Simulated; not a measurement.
# TaN: stress in a strained cell

TaN is deformed so: zz strain of +2 %. What stress and forces result, by LAPW, PAW and all-electron datasets made for the crystal?

Program: an electronic-structure code. Level of theory: DFT PBE, scalar-relativistic. These are calculated values, not measurements.

### 1 The system as given

It takes space group P-62m (No. 189, hexagonal). Conventional cell: a = 5.196 Å, b = 5.196 Å, c = 2.911 Å, α = 90.00°, β = 90.00°, γ = 120.00°. Around Ta (site symmetry -6) lie 6 N at 2.16 Å. Around Ta (site symmetry -62m) lie 3 N at 2.04 Å. N (site symmetry m2m) has 5 Ta at 2.04 to 2.16 Å as nearest neighbours.

As a file:

```xyz
6
Lattice="5.1960 0.0000 0.0000 -2.5980 4.4999 0.0000 0.0000 0.0000 2.9110" Properties=species:S:1:pos:R:3 pbc="T T T"
Ta    0.0000    2.9999    1.4555
Ta    2.5980    1.5000    1.4555
Ta    0.0000    0.0000    0.0000
N     2.0412    0.0000    0.0000
N     1.5774    2.7321    0.0000
N    -1.0206    1.7678    0.0000
```

Atoms are numbered in the order of the input: Ta1, Ta2, Ta3, N4, N5, N6.

### 2 After the deformation

Space group P-62m before, P-62m after.

### 3 All-electron LAPW

File input.yaml:

```yaml
crystal:
  lattice:
    - [5.1960008669, 0.0, 0.0]
    - [-2.5980004334, 4.4998687488, 0.0]
    - [0.0, 0.0, 2.96922]
  atoms:
    - { symbol: Ta, position: [0.3333333333, 0.6666666667, 0.5] }
    - { symbol: Ta, position: [0.6666666667, 0.3333333333, 0.5] }
    - { symbol: Ta, position: [0.0, 0.0, 0.0] }
    - { symbol: "N", position: [0.39285, 0.0, 0.0] }
    - { symbol: "N", position: [0.60715, 0.60715, 0.0] }
    - { symbol: "N", position: [0.0, 0.39285, 0.0] }
kpoints:
  mp_grid: { grid: [6, 6, 9] }
  band_path:
    path:
      - [0.0, 0.0, 0.0]
      - [0.5, 0.0, 0.0]
      - [0.3333333333, 0.3333333333, 0.0]
      - [0.0, 0.0, 0.0]
      - [0.0, 0.0, 0.5]
      - [0.5, 0.0, 0.5]
      - [0.3333333333, 0.3333333333, 0.5]
      - [0.0, 0.0, 0.5]
      - [0.5, 0.0, 0.5]
    npoints: 5
scf:
  occupations: { method: fermi_dirac, width: 0.01 }
hamiltonian:
  xc: pbe
  pseudopotentials: { kind: all_electron, lapw: { basis_error: 0.001 } }
output:
  forces: true
  stress: true
  eigenvalues: true
```

Launch:

```bash
> dft run input.yaml --threads 2 --pin off --max-ram 6144MiB --backend cpu --events-out ev --progress --plain --runs-dir out
```

The log of the run:

```text
LAPW: plane waves up to 10.566 Å⁻¹, error target 1.0e-3 eV per atom; small_component_spin mean_spin; N in spheres of 0.853 Å, 7 of its electrons in bands, Dirac shells []; Ta in spheres of 1.188 Å, 45 of its electrons in bands, Dirac shells []
Engine: dft
Pseudopotentials: kind: all_electron
Pseudopotential: Ta, LAPW, valence charge 45, Koelling and Harmon's equation, gaussian nucleus
Pseudopotential: N, LAPW, valence charge 7, Koelling and Harmon's equation, gaussian nucleus
Functional definition: PBE
  parameter kappa = 0.804
  parameter beta = 0.06672455060314922
  exchange = pbe_x(kappa = kappa, mu = beta*pi^2/3)
  correlation = pbe_c(beta = beta)
Crystal: 6 atoms, lattice volume = 69.424 Å³
Basis set: ecut = 425.3083148839605 eV, 1347 PW (Γ), exchange–correlation at level 2
Bands: 94, of which v1, the nominal top of the filled ones, is band 78 counted from 1 (77 counted from 0)
Symmetry: 12 space group operations
Space group: P-62m (ITA 189), of the structure as read, at distance tolerance 4.1e-5 Å
k-points: 35 of 324 (time reversal used)
Non-local potential: Ta, projectors of the file, none
Non-local potential: N, projectors of the file, none
Initial density: superposition of atomic densities (chi_scale 0.1, normalization cell, long waves kept (reshape's long-wave potential 0.02 eV rms))
Initial wavefunctions: plane waves of lowest kinetic energy (no species holds an atomic orbital)
Functional: x = pbe(κ = 0.804, μ = 0.2195149727645171), c = pbe(β = 0.06672455060314922)
iter 1 solved again at ethr=1.10e-2 eV; its pass at ethr=1.00e-1 eV (dr2=1.71e1 eV) is discarded
SCF iter   1: F=—  HF=-1278190.802330 eV  |F-HF|=—  |Δ(HF+E_count)|=         —  Δρ=1.43e-1  dr2=1.71e1  ethr=1.10e-2  ⟨swp⟩=2.0  Hψ=20141  notcnv=0
preconditioner: auto → Resta (q_TF=auto, 3.122 Å⁻¹)  ε∞=4.3  [insulator: Δε(μ)=0.113 eV  Ē_g=23.256 eV  σ=0.010 eV  W_gap=0.92  n_scr=32 (ndim 8)  ℏωp=42.3 eV  f_vac=0.000  D(μ)=0.57/eV (n_scr^D=0)  ε∞_Penn≈4.3]
iter 2 solved again at ethr=1.42e-4 eV; its pass at ethr=1.10e-2 eV (dr2=2.21e-1 eV) is discarded
SCF iter   2: F=—  HF=-1278184.901791 eV  |F-HF|=—  |Δ(HF+E_count)|=    5.90e0  Δρ=2.79e-2  dr2=2.21e-1  ethr=1.42e-4  ⟨swp⟩=2.0  Hψ=16652  notcnv=0
SCF iter   3: F=—  HF=-1278184.710604 eV  |F-HF|=—  |Δ(HF+E_count)|=         —  Δρ=2.59e-2  dr2=5.36e-1  ethr=1.42e-4  ⟨swp⟩=3.0  Hψ=11008  notcnv=0
the basis was enlarged: its passes take 1.6 MiB over the memory plan, 2 of 2 planned eigensolver slots
SCF iter   4: F=—  HF=-1278184.758494 eV  |F-HF|=—  |Δ(HF+E_count)|=   4.79e-2  Δρ=5.58e-3  dr2=1.71e-2  ethr=1.42e-4  ⟨swp⟩=2.7  Hψ=10434  notcnv=0
SCF iter   5: F=—  HF=-1278184.656638 eV  |F-HF|=—  |Δ(HF+E_count)|=   1.02e-1  Δρ=3.11e-3  dr2=5.67e-3  ethr=1.10e-5  ⟨swp⟩=2.7  Hψ=10438  notcnv=0
SCF iter   6: F=—  HF=-1278184.655277 eV  |F-HF|=—  |Δ(HF+E_count)|=   1.36e-3  Δρ=9.68e-4  dr2=1.13e-3  ethr=3.64e-6  ⟨swp⟩=2.0  Hψ=10395  notcnv=0
SCF iter   7: F=—  HF=-1278184.655084 eV  |F-HF|=—  |Δ(HF+E_count)|=   1.93e-4  Δρ=4.77e-4  dr2=2.00e-4  ethr=7.24e-7  ⟨swp⟩=2.0  Hψ=9838  notcnv=0
SCF iter   8: F=—  HF=-1278184.655054 eV  |F-HF|=—  |Δ(HF+E_count)|=   3.05e-5  Δρ=1.70e-4  dr2=2.18e-5  ethr=1.28e-7  ⟨swp⟩=2.0  Hψ=9838  notcnv=0
SCF iter   9: F=—  HF=-1278184.655051 eV  |F-HF|=—  |Δ(HF+E_count)|=   2.54e-6  Δρ=3.78e-5  dr2=1.28e-6  ethr=1.40e-8  ⟨swp⟩=2.0  Hψ=9838  notcnv=0
SCF iter  10: F=—  HF=-1278184.655050 eV  |F-HF|=—  |Δ(HF+E_count)|=   8.84e-7  Δρ=1.99e-5  dr2=2.89e-7  ethr=8.21e-10  ⟨swp⟩=2.0  Hψ=9838  notcnv=0
SCF iter  11: F=-1278184.655050 eV  HF=-1278184.655050 eV  |F-HF|=4.07e-8  |Δ(HF+E_count)|=   2.60e-7  Δρ=5.83e-6  dr2=2.54e-8  ethr=1.85e-10  ⟨swp⟩=2.0  Hψ=9839  notcnv=0
SCF 1 converged in 11 iterations: F = -1278184.655050 eV  dr2 = 2.54e-8
NSCF: frozen V_eff on 41 k-points
SCF converged after 11 iterations
Free energy (F): -1278184.655050 eV
Harris-Foulkes:  -1278184.655050 eV  (|F-HF|=4.07e-8)
Internal energy: -1278184.654852 eV  (E = F + TS)
E sigma→0 (E₀):  -1278184.654951 eV
Entropy (-TS):   -0.000198 eV (-0.033 meV/atom)
Fermi energy:    24.128896 eV
--- Per-component energies (eV) ---
  E_band       = -17559.387259
  E_kinetic    = 1426267.191505
  E_xc         = -26435.338765
  E_electrostatic = -2678016.507592  (all electrons and nuclei)
  E_smearing   = -0.000198  (= −TS)
  E_closure    = 0.000000  (closes the sum)
  E_atoms      = -1278123.336214  (free atoms, spherical and without spin; not in F)
  Σ components = -1278184.655050   (vs F -1278184.655050, Δ=0.00e0)
  Basis errors (estimates in eV, not in F): energy 4.4e-4 per atom: plane waves 3.9e-4 (2.3e-4 summed), levels above the bands 0.0e0, relativity 3.7e-8, radial functions 4.4e-5, core shells 8.2e-11; eigenvalues (radial functions only) 2.2e-6; not estimated: angular momenta, meshes, grids; target (lapw.basis_error) 1.0e-3; muffin-tin radii N 0.853 Å, Ta 1.188 Å
--- Forces (eV/Å), atoms counted from 1 ---
  atom   1  Ta     0.00000000    -0.00000000     0.00000000
  atom   2  Ta    -0.00000000     0.00000000     0.00000000
  atom   3  Ta    -0.00000000     0.00000000     0.00000000
  atom   4  N      0.04924095    -0.00000000     0.00000000
  atom   5  N     -0.02462048    -0.04264392     0.00000000
  atom   6  N     -0.02462048     0.04264392     0.00000000
  max |Σ_I F_I| component: 2.29e-16 eV/Å
--- Stress (GPa, compression-positive) ---
        1.717063       0.000000       0.000000
        0.000000       1.717063       0.000000
        0.000000       0.000000      -7.718792
  P = ⅓ Tr σ = -1.4282 GPa (-14.282 kbar)
--- Band table (eV; the first three rows and the last of 35) ---
  k-point 0: bands = ["-512.0733", "-512.0733", "-511.4847", "-372.5980", "-372.5980", "-372.5980", "-372.5980", "-372.5866", "-372.5866", "-372.0119", "-372.0119", "-371.9896", "-353.6385", "-353.6385", "-353.6385", "-194.1564", "-194.1564", "-194.1564", "-194.1564", "-194.1536", "-194.1536", "-194.1536", "-194.1536", "-194.1313", "-194.1313", "-193.5688", "-193.5688", "-193.5621", "-193.5621", "-193.5318", "-45.2637", "-45.2196", "-44.6447", "-12.0489", "-12.0489", "-11.7053", "-11.7053", "-11.5925", "-11.4854", "-11.2930", "-11.2930", "-10.7573", "2.9321", "2.9321", "2.9324", "2.9472", "2.9472", "2.9472", "2.9533", "2.9533", "2.9574", "2.9574", "2.9796", "2.9825", "2.9847", "3.0019", "3.4974", "3.5323", "3.5493", "3.5493", "3.5574", "3.5574", "3.6067", "5.9993", "8.6458", "8.6458", "14.9638", "17.7398", "17.7398", "17.8190", "18.3709", "18.3709", "19.2955", "19.2955", "19.9164", "20.7188", "22.4244", "23.2988", "23.2988", "24.5649", "24.5649", "25.8919", "25.8919", "26.2047", "26.7939", "27.1925", "27.1925", "29.2264", "29.2264", "30.9102", "30.9102", "32.8578", "33.7284", "33.7284"]
  k-point 1: bands = ["-512.0733", "-512.0733", "-511.4847", "-372.5980", "-372.5980", "-372.5980", "-372.5980", "-372.5866", "-372.5866", "-372.0119", "-372.0119", "-371.9896", "-353.6385", "-353.6385", "-353.6385", "-194.1564", "-194.1564", "-194.1564", "-194.1564", "-194.1536", "-194.1536", "-194.1536", "-194.1536", "-194.1313", "-194.1313", "-193.5688", "-193.5688", "-193.5621", "-193.5621", "-193.5318", "-45.2596", "-45.2157", "-44.6412", "-12.0347", "-12.0347", "-11.6896", "-11.6896", "-11.6803", "-11.5632", "-11.2930", "-11.2930", "-10.8242", "2.9328", "2.9328", "2.9344", "2.9472", "2.9472", "2.9476", "2.9561", "2.9561", "2.9574", "2.9574", "2.9797", "2.9798", "2.9826", "2.9970", "3.4988", "3.5325", "3.5485", "3.5485", "3.5598", "3.5598", "3.6019", "6.2114", "8.5850", "8.5850", "15.3426", "17.4928", "17.4928", "17.9728", "18.3545", "18.3545", "19.2290", "19.2290", "19.2320", "21.2448", "22.7746", "22.7746", "22.9435", "25.2345", "25.2345", "25.9647", "25.9647", "26.3787", "27.0168", "27.2167", "27.2167", "29.1063", "29.1063", "30.5570", "30.5570", "33.1346", "34.2355", "34.2355"]
  k-point 2: bands = ["-512.0733", "-512.0733", "-511.4847", "-372.5980", "-372.5980", "-372.5980", "-372.5980", "-372.5866", "-372.5866", "-372.0119", "-372.0119", "-371.9896", "-353.6385", "-353.6385", "-353.6385", "-194.1564", "-194.1564", "-194.1564", "-194.1564", "-194.1536", "-194.1536", "-194.1536", "-194.1536", "-194.1313", "-194.1313", "-193.5688", "-193.5688", "-193.5621", "-193.5621", "-193.5318", "-45.2493", "-45.2058", "-44.6323", "-11.9986", "-11.9986", "-11.8969", "-11.7561", "-11.6481", "-11.6481", "-11.2945", "-11.2945", "-10.9906", "2.9299", "2.9299", "2.9384", "2.9486", "2.9507", "2.9507", "2.9556", "2.9556", "2.9665", "2.9665", "2.9676", "2.9801", "2.9828", "2.9853", "3.5016", "3.5329", "3.5468", "3.5468", "3.5659", "3.5659", "3.5902", "6.7762", "8.4256", "8.4256", "16.3582", "17.0101", "17.0101", "17.4629", "18.1743", "18.1743", "18.9556", "19.0992", "19.0992", "22.2867", "22.2867", "22.4601", "24.1527", "25.6254", "25.6254", "26.1148", "26.1148", "26.8743", "27.5931", "27.6746", "27.6746", "28.8904", "28.8904", "29.9832", "29.9832", "33.5373", "34.6124", "34.6124"]
  k-point 34: bands = ["-512.0733", "-512.0733", "-511.4847", "-372.5980", "-372.5980", "-372.5980", "-372.5980", "-372.5866", "-372.5866", "-372.0119", "-372.0119", "-371.9896", "-353.6385", "-353.6385", "-353.6385", "-194.1564", "-194.1564", "-194.1564", "-194.1564", "-194.1536", "-194.1536", "-194.1536", "-194.1536", "-194.1313", "-194.1313", "-193.5688", "-193.5688", "-193.5621", "-193.5621", "-193.5318", "-45.2085", "-45.2085", "-44.6156", "-12.2103", "-12.2103", "-11.9909", "-11.7465", "-11.7465", "-11.5109", "-11.2936", "-11.2936", "-11.2716", "2.9106", "2.9285", "2.9285", "2.9532", "2.9607", "2.9607", "2.9616", "2.9616", "2.9647", "2.9647", "2.9720", "2.9817", "2.9817", "2.9853", "3.5029", "3.5336", "3.5431", "3.5431", "3.5707", "3.5768", "3.5768", "7.7872", "8.3371", "8.3371", "16.1482", "16.1482", "17.0188", "17.0188", "17.0448", "17.7516", "17.9287", "20.1153", "20.1153", "21.7888", "21.7888", "22.3336", "26.3403", "26.3403", "26.6719", "26.9392", "26.9392", "27.6816", "27.8533", "27.8533", "29.2217", "30.0863", "30.0863", "30.2176", "31.1048", "32.7088", "32.7088", "33.9505"]
```

Wall time 3.5 min (2 threads of Arm Neoverse V1, shared host); peak memory 0.89 GiB.

This run gives: pressure -1.43 GPa; no gap; largest force 0.049 eV/Å.

### 4 PAW with frozen cores

File input.yaml:

```yaml
crystal:
  lattice:
    - [5.1960008669, 0.0, 0.0]
    - [-2.5980004334, 4.4998687488, 0.0]
    - [0.0, 0.0, 2.96922]
  atoms:
    - { symbol: Ta, position: [0.3333333333, 0.6666666667, 0.5] }
    - { symbol: Ta, position: [0.6666666667, 0.3333333333, 0.5] }
    - { symbol: Ta, position: [0.0, 0.0, 0.0] }
    - { symbol: "N", position: [0.39285, 0.0, 0.0] }
    - { symbol: "N", position: [0.60715, 0.60715, 0.0] }
    - { symbol: "N", position: [0.0, 0.39285, 0.0] }
kpoints:
  mp_grid: { grid: [6, 6, 9] }
scf:
  occupations: { method: fermi_dirac, width: 0.01 }
hamiltonian:
  xc: pbe
  pseudopotentials: { kind: paw }
output:
  forces: true
  stress: true
  eigenvalues: true
  efg: { contact_densities: true }
```

Launch:

```bash
> dft run input.yaml --threads 2 --pin off --max-ram 6144MiB --backend cpu --events-out ev --progress --plain --runs-dir out
```

The log of the run:

```text
Ta: output.efg is read without spin–orbit coupling, which moves field gradients at and beside such atoms by some per cent and up to a factor of two; PAW files take it under magnetization.noncollinear and magnetization.spin_orbit
[... 1 set-up line as earlier in the session ...]
Pseudopotentials: kind: paw
Pseudopotential: Ta, paw, valence charge 13, recommended cutoff 420 eV (normal)
Pseudopotential: N, paw, valence charge 5, recommended cutoff 420 eV (normal)
[... 5 set-up lines as earlier in the session ...]
Crystal: 6 atoms, lattice volume = 69.424 Å³
Basis set: ecut = 420 eV, 1311 PW (Γ), exchange–correlation on 72×72×40 points (8 copies of the dense FFT grid, shifted against one another)
Bands: 33, of which v1, the nominal top of the filled ones, is band 27 counted from 1 (26 counted from 0)
[... 2 set-up lines as earlier in the session ...]
k-points: 35 of 324 (time reversal used)
Non-local potential: Ta, projectors of the file, l = 0: 3, l = 1: 2, l = 2: 2, l = 3: 1
Non-local potential: N, projectors of the file, l = 0: 2, l = 1: 2, l = 2: 1
PAW form: soft (Blöchl's): semilocal exchange-correlation on the pseudo side does not see the compensation charge
PAW one-centre angular grid: Ta, 590 points (default); XC on 64 Gauss nodes
PAW one-centre angular grid: N, 110 points (default); XC on 64 Gauss nodes
Initial density: superposition of atomic densities (neutral atoms: chi_scale 0, normalization atom), corrected by the library's trained network
Initial wavefunctions: pseudopotential atomic-orbital guess
[... 1 set-up line as earlier in the session ...]
SCF iter   1: F=—  HF=-30955.734199 eV  |F-HF|=—  |Δ(HF+E_count)|=         —  Δρ=9.20e-3  dr2=5.42e-2  ethr=1.77e-3  ⟨swp⟩=6.2  Hψ=4848  notcnv=0
preconditioner: auto → Resta (q_TF=auto, 2.616 Å⁻¹)  ε∞=7.7  [insulator: Δε(μ)=0.163 eV  Ē_g=9.413 eV  σ=0.010 eV  W_gap=0.54  n_scr=26 (ndim 8)  ℏωp=24.4 eV  f_vac=0.000  D(μ)=0.36/eV (n_scr^D=0)  ε∞_Penn≈7.7]
SCF iter   2: F=—  HF=-30955.728281 eV  |F-HF|=—  |Δ(HF+E_count)|=   5.92e-3  Δρ=4.58e-3  dr2=9.42e-3  ethr=1.00e-4  ⟨swp⟩=2.3  Hψ=1944  notcnv=0  defer=51
SCF iter   3: F=—  HF=-30955.728580 eV  |F-HF|=—  |Δ(HF+E_count)|=   2.99e-4  Δρ=1.95e-3  dr2=2.06e-3  ethr=1.74e-5  ⟨swp⟩=2.9  Hψ=1749  notcnv=0  defer=18
automatic band count: iteration 3 solves 32 bands in place of 33: the levels show a gap, and the empty bands left out lie too high to hold charge; the band table lists the bands solved (type scf.n_extra_bands for more)
SCF iter   4: F=—  HF=-30955.728568 eV  |F-HF|=—  |Δ(HF+E_count)|=   1.17e-5  Δρ=3.38e-4  dr2=6.46e-5  ethr=3.82e-6  ⟨swp⟩=2.0  Hψ=1716  notcnv=0  defer=18
SCF iter   5: F=—  HF=-30955.728502 eV  |F-HF|=—  |Δ(HF+E_count)|=   6.65e-5  Δρ=1.35e-4  dr2=1.53e-5  ethr=1.20e-7  ⟨swp⟩=2.0  Hψ=1627  notcnv=0  defer=18
SCF iter   6: F=—  HF=-30955.728500 eV  |F-HF|=—  |Δ(HF+E_count)|=   1.54e-6  Δρ=2.40e-5  dr2=2.02e-7  ethr=2.84e-8  ⟨swp⟩=2.1  Hψ=1459  notcnv=0  defer=18
SCF iter   7: F=-30955.728500 eV  HF=-30955.728500 eV  |F-HF|=2.52e-9  |Δ(HF+E_count)|=   8.35e-8  Δρ=3.03e-6  dr2=5.37e-9  ethr=1.85e-10  ⟨swp⟩=7.2  Hψ=4099  notcnv=0
SCF 1 converged in 7 iterations: F = -30955.728500 eV  dr2 = 5.37e-9
SCF converged after 7 iterations
Free energy (F): -30955.728500 eV
Harris-Foulkes:  -30955.728500 eV  (|F-HF|=2.52e-9)
Internal energy: -30955.728303 eV  (E = F + TS)
E sigma→0 (E₀):  -30955.728402 eV
Entropy (-TS):   -0.000197 eV (-0.033 meV/atom)
Fermi energy:    19.278501 eV
--- Per-component energies (eV) ---
  E_band       = -239.247880
  E_kinetic    = 1494.283701
  E_local      = -2065.694734  (includes V_loc(G=0)·N_el)
  E_nonlocal   = 179.303463
  E_hartree    = 697.500470
  E_xc         = -837.952940
  E_vxc        = -844.558399  (∫ρ·V_xc dr)
  E_paw        = -25572.401510  (= ΣΔE_a)
  E_vpaw       = -397.583339  (= ΣTr[D̂ρ^β])
  E_aug_tail   = 0.000819  (compensation charges beyond the density's cutoff)
  E_ewald      = -4850.767572
  E_smearing   = -0.000197  (= −TS)
  E_closure    = -0.000000  (closes the sum)
  Σ components = -30955.728500   (vs F -30955.728500, Δ=0.00e0)
--- Forces (eV/Å), atoms counted from 1 ---
  atom   1  Ta     0.00000000    -0.00000000     0.00000000
  atom   2  Ta    -0.00000000     0.00000000     0.00000000
  atom   3  Ta    -0.00000000     0.00000000     0.00000000
  atom   4  N      0.06101032    -0.00000000     0.00000000
  atom   5  N     -0.03050516    -0.05283648     0.00000000
  atom   6  N     -0.03050516     0.05283648     0.00000000
  max |Σ_I F_I| component: 4.30e-16 eV/Å
--- Stress (GPa, compression-positive) ---
        1.619147       0.000000       0.000000
        0.000000       1.619147       0.000000
        0.000000       0.000000      -7.898904
  P = ⅓ Tr σ = -1.5535 GPa (-15.535 kbar)
--- PAW observables at the nuclei: V_zz in 10²¹ V/m², potentials from the cell's mean, atoms counted from 1 ---
  atom   1  Ta V_zz =   -17.707249   η = 0.0000   by run symmetry: allowed
            electrostatic potential = -14498.652093 V   contact ρ = 8154433.636580 e/Å³
  atom   2  Ta V_zz =   -17.707249   η = 0.0000   by run symmetry: allowed
            electrostatic potential = -14498.652093 V   contact ρ = 8154433.636580 e/Å³
  atom   3  Ta V_zz =   +16.585436   η = 0.0000   by run symmetry: allowed
            electrostatic potential = -14499.280289 V   contact ρ = 8154493.616161 e/Å³
  atom   4  N  V_zz =    -1.583885   η = 0.5124   by run symmetry: allowed
            electrostatic potential = -528.143667 V   contact ρ = 1414.080133 e/Å³
  atom   5  N  V_zz =    -1.583885   η = 0.5124   by run symmetry: allowed
            electrostatic potential = -528.143667 V   contact ρ = 1414.080133 e/Å³
  atom   6  N  V_zz =    -1.583885   η = 0.5124   by run symmetry: allowed
            electrostatic potential = -528.143667 V   contact ρ = 1414.080133 e/Å³
--- Band table (eV; the first three rows and the last of 35) ---
  k-point 0: bands = ["-50.1201", "-50.0759", "-49.4889", "-16.8984", "-16.8984", "-16.5542", "-16.5542", "-16.4442", "-16.3373", "-16.1407", "-16.1407", "-15.5919", "1.1131", "3.7690", "3.7690", "10.1093", "12.8827", "12.8827", "12.9662", "13.5145", "13.5145", "14.4405", "14.4405", "15.0636", "15.8638", "17.5744", "18.4482", "18.4482", "19.7180", "19.7180", "21.0411", "21.0411"]
  k-point 1: bands = ["-50.1160", "-50.0720", "-49.4854", "-16.8841", "-16.8841", "-16.5386", "-16.5386", "-16.5323", "-16.4152", "-16.1406", "-16.1406", "-15.6591", "1.3273", "3.7066", "3.7066", "10.4872", "12.6351", "12.6351", "13.1201", "13.4987", "13.4987", "14.3733", "14.3733", "14.3763", "16.3927", "17.9239", "17.9239", "18.0927", "20.3866", "20.3866", "21.1150", "21.1150"]
  k-point 2: bands = ["-50.1056", "-50.0620", "-49.4765", "-16.8479", "-16.8479", "-16.7493", "-16.6081", "-16.4971", "-16.4971", "-16.1421", "-16.1421", "-15.8259", "1.8958", "3.5438", "3.5438", "11.5012", "12.1531", "12.1531", "12.6084", "13.3176", "13.3176", "14.0998", "14.2444", "14.2444", "17.4353", "17.4353", "17.6093", "19.3018", "20.7764", "20.7764", "21.2653", "21.2653"]
  k-point 34: bands = ["-50.0647", "-50.0647", "-49.4597", "-17.0623", "-17.0623", "-16.8395", "-16.5954", "-16.5954", "-16.3602", "-16.1408", "-16.1408", "-16.1074", "2.8888", "3.4580", "3.4580", "11.2939", "11.2939", "12.1640", "12.1640", "12.1882", "12.8937", "13.0717", "15.2606", "15.2606", "16.9375", "16.9375", "17.4812", "21.4904", "21.4904", "21.8213", "22.0884", "22.0884"]
```

Run time: 5.3 s. Hardware: 2 threads of Arm Neoverse V1, shared host; peak memory 0.37 GiB.

Result: pressure -1.55 GPa; no gap; largest force 0.061 eV/Å; Vzz Ta1 -17.71 (η = 0.00), Ta3 16.59 (η = 0.00), N4 -1.58 (η = 0.51) (10²¹ V/m²).

(Part 1 of 2 ends here.)
